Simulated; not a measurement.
# GaBGeH (doublet): correlated methods under varied settings at a displaced geometry (v1)

Aim: run GaBGeH (doublet) at one geometry under a spread of methods and options, and see what each costs and gives.

Computed with an electronic-structure code, Gaussian basis. Level: the settings change from run to run.

30 further runs of the same task are left out: 1 for a known fault of the program, 17 that didn't finish, 12 set aside as unsound or not needed. Runs told in other sessions of the task aren't counted.

## (1) The geometry

The geometry is a PBE0/def2-TZVP stationary point (not a proven minimum) with its atoms shifted at random (size 0.040 Å). No spin-orbit coupling is included. The filled d shell of Ge, Ga may be among the frozen orbitals whatever the setting's name suggests.

4 atoms, charge 0, spin multiplicity 2.

Atoms are counted from 1 here; the program's logs count them from 0.

Bond lengths: B1–Ge2 1.914 Å, B1–Ga3 2.275 Å, B1–H4 1.183 Å, Ge2–Ga3 2.498 Å. Angles: Ge2–B1–Ga3 72.6°, Ge2–B1–H4 174.8°, Ga3–B1–H4 111.8°, B1–Ge2–Ga3 60.4°, B1–Ga3–Ge2 47.0°.

## (2) CCSD(T) on ROHF/cc-pVDZ

The input, in.yaml:

```yaml
crystal:
  periodic: [false, false, false]
  atoms:
    - {symbol: B, position_ang: [-0.020557, 1.515435, 0.329304]}
    - {symbol: Ge, position_ang: [-0.021390, -0.190306, 1.197906]}
    - {symbol: Ga, position_ang: [0.026574, -0.074396, -1.297280]}
    - {symbol: H, position_ang: [-0.076203, 2.606816, -0.124744]}
basis:
  gaussian: {orbitals: cc-pVDZ}
magnetization: {spin_polarized: false, initial_magnetization: 1}
correlation: {method: ccsd_t, electrons: outside_noble_gas}
accuracy: high
```

Run with:

```console
$ dft run in.yaml --threads 1 --pin off --events-out ev --progress --plain --max-ram 2393MiB
```

Standard output (excerpt; [...] marks lines left out):

```text
Functional definition: HF
  name "HF"
  cite "Fock, Z. Phys. 61, 126 (1930) doi:10.1007/BF01340294"
  parent pbe
[...]
1557 factors; integrals over basis functions are off by at most 4.4e-9 eV
[...]
mean field -109491.42724262 eV, -4023.7357352112 hartree, gradient 2.5e-8 eV, S^2 0.750000; 11 other end points of the search recorded, 0 dependent functions left out
[...]
determinant -109491.42724262 eV, -4023.7357352112 hartree, with singles and doubles -109498.02845837 eV, -4023.9783254158 hartree
determinant -109491.01819716 eV, -4023.7207030681 hartree, with singles and doubles -109497.40804901 eV, -4023.9555257921 hartree
determinant -109490.04352151 eV, -4023.6848843983 hartree, with singles and doubles -109496.71360878 eV, -4023.9300055844 hartree
determinant -109488.93871961 eV, -4023.6442836777 hartree, with singles and doubles -109495.09892546 eV, -4023.8706670670 hartree
determinant -109488.48163168 eV, -4023.6274860059 hartree, with singles and doubles -109495.09669814 eV, -4023.8705852144 hartree
determinant -109488.33869848 eV, -4023.6222333077 hartree, with singles and doubles -109494.73901729 eV, -4023.8574406857 hartree
29 core orbitals not correlated: weight in the atoms' cores, before any rotation towards them, 0.999 or more for the frozen orbitals, at most 0.001 for the correlated occupied ones
reference -109491.42724262 eV, -4023.7357352112 hartree; 6, 5 occupied and 38, 39 virtual orbitals, 1557 factors
second order -5.82875150 eV of doubles, -0.07594904 eV of singles
cycle   1  -6.60113423 eV  change    8.2e-5 eV  update   2.8e-3
[...]
cycle  31  -6.60256446 eV  change   4.4e-10 eV  update  8.7e-10
perturbative correction -0.41665137 eV, -0.0153116553 hartree
Total energy: -109498.44645844 eV, -4023.9936866348 hartree
```

Run time: 46 s. Hardware: 1 thread of Intel Xeon at 2.60GHz, shared host; peak memory 0.45 GiB.

From the report: correlation -7.0192 eV; T1 0.029; largest double amplitude 0.10.

## (3) BCCD(T) on ROHF/cc-pVDZ

in.yaml, as its differences from that of step 2:

```diff
@@ -10,3 +10,4 @@
 magnetization: {spin_polarized: false, initial_magnetization: 1}
-correlation: {method: ccsd_t, electrons: outside_noble_gas}
-accuracy: high
+correlation: {method: bccd_t, electrons: outside_noble_gas}
+scf: {omitted_lower_state_checks: [cluster_reference]}
+output: {forces: true}
```

The command is unchanged.

Standard output (excerpt; [...] marks lines left out):

```text
Functional definition: HF
  name "HF"
  cite "Fock, Z. Phys. 61, 126 (1930) doi:10.1007/BF01340294"
  parent pbe
[...]
830 factors; integrals over basis functions are off by at most 6.2e-4 eV
[...]
mean field -109491.42713244 eV, -4023.7357311623 hartree, gradient 4.8e-6 eV, S^2 0.750000; 6 other end points of the search recorded, 0 dependent functions left out
29 core orbitals not correlated: weight in the atoms' cores, before any rotation towards them, 0.999 or more for the frozen orbitals, at most 0.001 for the correlated occupied ones
reference -109491.42713244 eV, -4023.7357311623 hartree; 6, 5 occupied and 38, 39 virtual orbitals, 830 factors
second order -5.82872962 eV of doubles, -0.07594878 eV of singles
cycle   1  -6.27881993 eV  change   -3.7e-1 eV  update   9.7e-2
[...]
cycle  24  -6.58776173 eV  change   -1.2e-7 eV  update   2.8e-7
perturbative correction -0.43292601 eV, -0.0159097375 hartree
[...]
Total energy: -109498.44782018 eV, -4023.9937366780 hartree
Atom 0 at    -0.020557     1.515435     0.329304 Å, force    -0.059791     0.064016    -0.084564 eV/Å
Atom 1 at    -0.021390    -0.190306     1.197906 Å, force     0.026947    -0.547930     0.460943 eV/Å
Atom 2 at     0.026574    -0.074396    -1.297280 Å, force     0.010835    -0.123531    -0.241015 eV/Å
Atom 3 at    -0.076203     2.606816    -0.124744 Å, force     0.022010     0.607446    -0.135364 eV/Å
Dipole moment:    -0.004406    -0.042916    -0.277110 e Å
Checks for a lower state left out: cluster_reference
```

Wall time 16 s (1 thread of Intel Xeon at 2.60GHz, shared host); peak memory 0.34 GiB.

From the report: correlation -7.0207 eV; largest double amplitude 0.10.

## (4) CCSD on ROHF/cc-pVDZ

in.yaml, as its differences from that of step 3:

```diff
@@ -8,6 +8,4 @@
 basis:
-  gaussian: {orbitals: cc-pVDZ}
+  gaussian: {orbitals: cc-pVDZ, point_charges: [{charge: -1.00, position_ang: [4.879, -0.528, 0.053]}]}
 magnetization: {spin_polarized: false, initial_magnetization: 1}
-correlation: {method: bccd_t, electrons: outside_noble_gas}
-scf: {omitted_lower_state_checks: [cluster_reference]}
-output: {forces: true}
+correlation: {method: ccsd, electrons: outside_noble_gas}
```

The command is unchanged.

Standard output (excerpt; [...] marks lines left out):

```text
Functional definition: HF
  name "HF"
  cite "Fock, Z. Phys. 61, 126 (1930) doi:10.1007/BF01340294"
  parent pbe
[...]
830 factors; integrals over basis functions are off by at most 6.2e-4 eV
[...]
mean field -109491.43891587 eV, -4023.7361641953 hartree, gradient 6.3e-6 eV, S^2 0.750000; 15 other end points of the search recorded, 0 dependent functions left out
[...]
determinant -109491.43891587 eV, -4023.7361641953 hartree, with singles and doubles -109498.05073428 eV, -4023.9791440402 hartree
determinant -109491.20864439 eV, -4023.7277018747 hartree, with singles and doubles -109497.66127163 eV, -4023.9648315517 hartree
determinant -109490.05359844 eV, -4023.6852547187 hartree, with singles and doubles -109496.72205358 eV, -4023.9303159251 hartree
determinant -109489.29898789 eV, -4023.6575232927 hartree, with singles and doubles -109495.42480410 eV, -4023.8826428861 hartree
[...]
determinant -109488.32800709 eV, -4023.6218404063 hartree, with singles and doubles -109494.95894948 eV, -4023.8655230445 hartree
determinant -109488.22903102 eV, -4023.6182031029 hartree, with singles and doubles -109494.29285190 eV, -4023.8410444101 hartree
determinant -109491.43891587 eV, -4023.7361641953 hartree, with singles and doubles -109498.05219243 eV, -4023.9791976262 hartree
determinant -109491.20864439 eV, -4023.7277018747 hartree, with singles and doubles -109497.60410942 eV, -4023.9627308792 hartree
unrestricted determinant -109491.64612498 eV, -4023.7437789896 hartree, S^2 1.5785
29 core orbitals not correlated: weight in the atoms' cores, before any rotation towards them, 0.999 or more for the frozen orbitals, at most 0.001 for the correlated occupied ones
reference -109491.43891587 eV, -4023.7361641953 hartree; 6, 5 occupied and 38, 39 virtual orbitals, 830 factors
second order -5.83085515 eV of doubles, -0.07605258 eV of singles
cycle   1  -6.61327752 eV  change   -9.6e-7 eV  update   4.6e-6
Total energy: -109498.05219339 eV, -4023.9791976614 hartree
```

Wall time 69 s (1 thread of Intel Xeon at 2.60GHz, shared host).

From the report: correlation -6.6133 eV; T1 0.030; largest double amplitude 0.10.

## (5) The runs in one table

Where basis and cores are those of an earlier UCCSDT(Q)/cc-pVDZ run (-109498.5264 eV), and the records show the same count of frozen orbitals and kind of state, the miss against it is given; a blank cell means that this couldn't be shown.

| level | correlated | functions | energy (eV) | from UCCSDT(Q) (meV) | time |
| --- | --- | --- | --- | --- | --- |
| CCSD(T) on ROHF/cc-pVDZ | outside noble gas | 73 | -109498.4465 | 80.0 | 46 s |
| BCCD(T) on ROHF/cc-pVDZ | outside noble gas | 73 | -109498.4478 | 78.6 | 16 s |
| CCSD on ROHF/cc-pVDZ (beside a point charge) | outside noble gas | 73 | -109498.0522 |  | 69 s |

## (6) Results

```
quantity                                               value
    runs                                                   3
quickest                       BCCD(T) on ROHF/cc-pVDZ, 16 s
 slowest  CCSD on ROHF/cc-pVDZ (beside a point charge), 69 s
```

Total energies in different bases, with other cores or another treatment of relativity can't be set against each other. «valence» and «outside noble gas» are the program's key words; the logs give how many orbitals each freezes, and for Ga to Kr the 3d shell needn't follow the word's plain sense. CCSD on ROHF/cc-pVDZ (beside a point charge) took 4 times as long as BCCD(T) on ROHF/cc-pVDZ; the jobs differ in more than the method. Among the correlated runs with a miss given, it spans +79 to +80 meV.
